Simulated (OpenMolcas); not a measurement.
**Mn²⁺ among point charges: CASSCF and CASPT2 levels and susceptibility**

How does a field of 3 point charges split the states of Mn²⁺, and what χT follows?

Program: OpenMolcas 26.06. Level of theory: state-averaged CASSCF and CASPT2, spin-orbit coupling by RASSI with atomic mean-field integrals. These are calculated values, not measurements, unless marked.

## Step 1: The atom as given

- Species: Mn²⁺ (manganese, Z = 25, 23 electrons)
- Basis: ANO-RCC-VDZP [5s4p2d1f], 34 functions
- Scalar Hamiltonian: DKH2, point nucleus
- Inactive shells: 1s 2s 2p 3s 3p
- Active space: 5 electrons in 5 orbitals (3d)
- Some configurations of this space: 3d⁵
- Orbitals: optimised for each spin and parity, averaged over all roots

Outer shells as boxes (Hund's rule):

3d5
```
3d [↑ ][↑ ][↑ ][↑ ][↑ ]
```

The ion sits among 3 point charges of -3 e arranged as a planar triangle (D3h), 2.11 Å from the ion.

The work runs as a chain of OpenMolcas steps in one folder; each step below is one input file. Labels, J, g values, rates, χT and fits are worked out afterwards by a script from the matrices that RASSI stores.

## Step 2: GATEWAY and SEWARD: basis and integrals

Contents of a.inp:

```
&GATEWAY
Coord
1

Mn 0.0 0.0 0.0
Basis=ANO-RCC-VDZP
Group=NoSym
NoMove
AngMom=0.0 0.0 0.0
AMFI
XField
3 Angstrom 0
2.110000 0.000000 0.000000 -3.000000
-1.055000 1.827314 0.000000 -3.000000
-1.055000 -1.827314 0.000000 -3.000000
&SEWARD
```

Run with:

```console
OMP_NUM_THREADS=1 MOLCAS_MEM=1689 MOLCAS_PROJECT=a pymolcas a.inp > a.log
```

Log:

```text
Basis set label: MN.ANO-RCC...5S4P2D1F.

      Electronic valence basis set:
      ------------------
      Associated Effective Charge  25.000000 au
      Associated Actual Charge     25.000000 au
      Nuclear Model: Point charge

      Shell  nPrim  nBasis  Cartesian Spherical Contaminant
         s      21       5        X
         p      15       4        X
         d      10       2                 X
         f       6       1                 X
                  Relativistic Douglas-Kroll-Hess integrals:
                    - DKH order of Hamiltonian: 2
                    - DKH order of Properties : 0
                  Atomic mean-field integrals
```

## Step 3: CASSCF: sextets, 1 root

Contents of a.inp:

```
&RASSCF
FileOrb=start.orb
Symmetry=1
Spin=6
nActEl=5 0 0
Inactive=9
Ras2=5
CIRoot=1 1 1
SDav=1
CIMx=300
Iter=120 100
PrWF=0.3
OrbListing=Nothing
MaxOrb=0
>>> COPY $Project.JobIph JOB001
```

Run with:

```console
OMP_NUM_THREADS=1 MOLCAS_MEM=1689 MOLCAS_PROJECT=a pymolcas a.inp > a.log
```

start.orb holds the contracted functions of the basis, ordered by shell, or the orbitals of the step before.

Log, cut to the lines that bear on the results:

```text
[...]
      Number of active orbitals                  5
[...]
      Spin quantum number                      2.5
[...]
      Active orbitals                            5
[...]
      Number of CSFs                             1
      Number of root(s) required                 1
[...]
      Convergence after 12 iterations
[...]
      Natural orbitals and occupation numbers for root  1
      sym 1:   1.000000   1.000000   1.000000   1.000000   1.000000
::    RASSCF root number  1 Total energy:  -1161.15233385
```

## Step 4: CASSCF: quartets, 24 roots

Contents of a.inp:

```
&RASSCF
FileOrb=start.orb
Symmetry=1
Spin=4
nActEl=5 0 0
Inactive=9
Ras2=5
CIRoot=24 24 1
SDav=24
CIMx=300
Iter=120 100
PrWF=0.3
OrbListing=Nothing
MaxOrb=0
>>> COPY $Project.JobIph JOB002
```

Run with:

```console
OMP_NUM_THREADS=1 MOLCAS_MEM=1689 MOLCAS_PROJECT=a pymolcas a.inp > a.log
```

Log, cut to the lines that bear on the results:

```text
[...]
      Number of active orbitals                  5
[...]
      Spin quantum number                      1.5
[...]
      Active orbitals                            5
[...]
      Number of CSFs                            24
      Number of root(s) required                24
[...]
      Convergence after  8 iterations
[...]
      Natural orbitals and occupation numbers for root  1
      sym 1:   1.000000   1.000000   1.849547   1.000000   0.150453
      Natural orbitals and occupation numbers for root  2
      sym 1:   0.150454   1.000000   1.849549   1.000000   0.999997
      Natural orbitals and occupation numbers for root  3
      sym 1:   0.634036   1.365964   1.000000   1.365964   0.634036
::    RASSCF root number  1 Total energy:  -1161.04741846
::    RASSCF root number  2 Total energy:  -1161.04741845
::    RASSCF root number  3 Total energy:  -1161.03212061
[...]
::    RASSCF root number 21 Total energy:  -1160.88825220
::    RASSCF root number 22 Total energy:  -1160.88812879
::    RASSCF root number 23 Total energy:  -1160.86451542
::    RASSCF root number 24 Total energy:  -1160.86451541
```

## Step 5: CASSCF: doublets, 75 roots

Contents of a.inp:

```
&RASSCF
FileOrb=start.orb
Symmetry=1
Spin=2
nActEl=5 0 0
Inactive=9
Ras2=5
CIRoot=75 75 1
SDav=75
CIMx=300
Iter=120 100
PrWF=0.3
OrbListing=Nothing
MaxOrb=0
>>> COPY $Project.JobIph JOB003
```

Log, cut to the lines that bear on the results:

```text
[...]
      Number of active orbitals                  5
[...]
      Spin quantum number                      0.5
[...]
      Active orbitals                            5
[...]
      Number of CSFs                            75
      Number of root(s) required                75
[...]
      Convergence after  8 iterations
[...]
      Natural orbitals and occupation numbers for root  1
      sym 1:   0.650980   1.002076   1.698050   0.997918   0.650976
      Natural orbitals and occupation numbers for root  2
      sym 1:   0.650976   0.997918   1.698050   1.002076   0.650979
      Natural orbitals and occupation numbers for root  3
      sym 1:   0.636865   1.335696   1.517364   0.901036   0.609039
::    RASSCF root number  1 Total energy:  -1160.97485818
::    RASSCF root number  2 Total energy:  -1160.97485818
::    RASSCF root number  3 Total energy:  -1160.96876023
[...]
::    RASSCF root number 27 Total energy:  -1160.93807818
::    RASSCF root number 28 Total energy:  -1160.93285683
::    RASSCF root number 29 Total energy:  -1160.93285683
::    RASSCF root number 30 Total energy:  -1160.92162660
```

(Continued in part 2 of 2.)

Time and hardware: of two timed runs behind this, the shorter took 12 s of wall time and the longer 26 s, on one thread (processor not recorded).
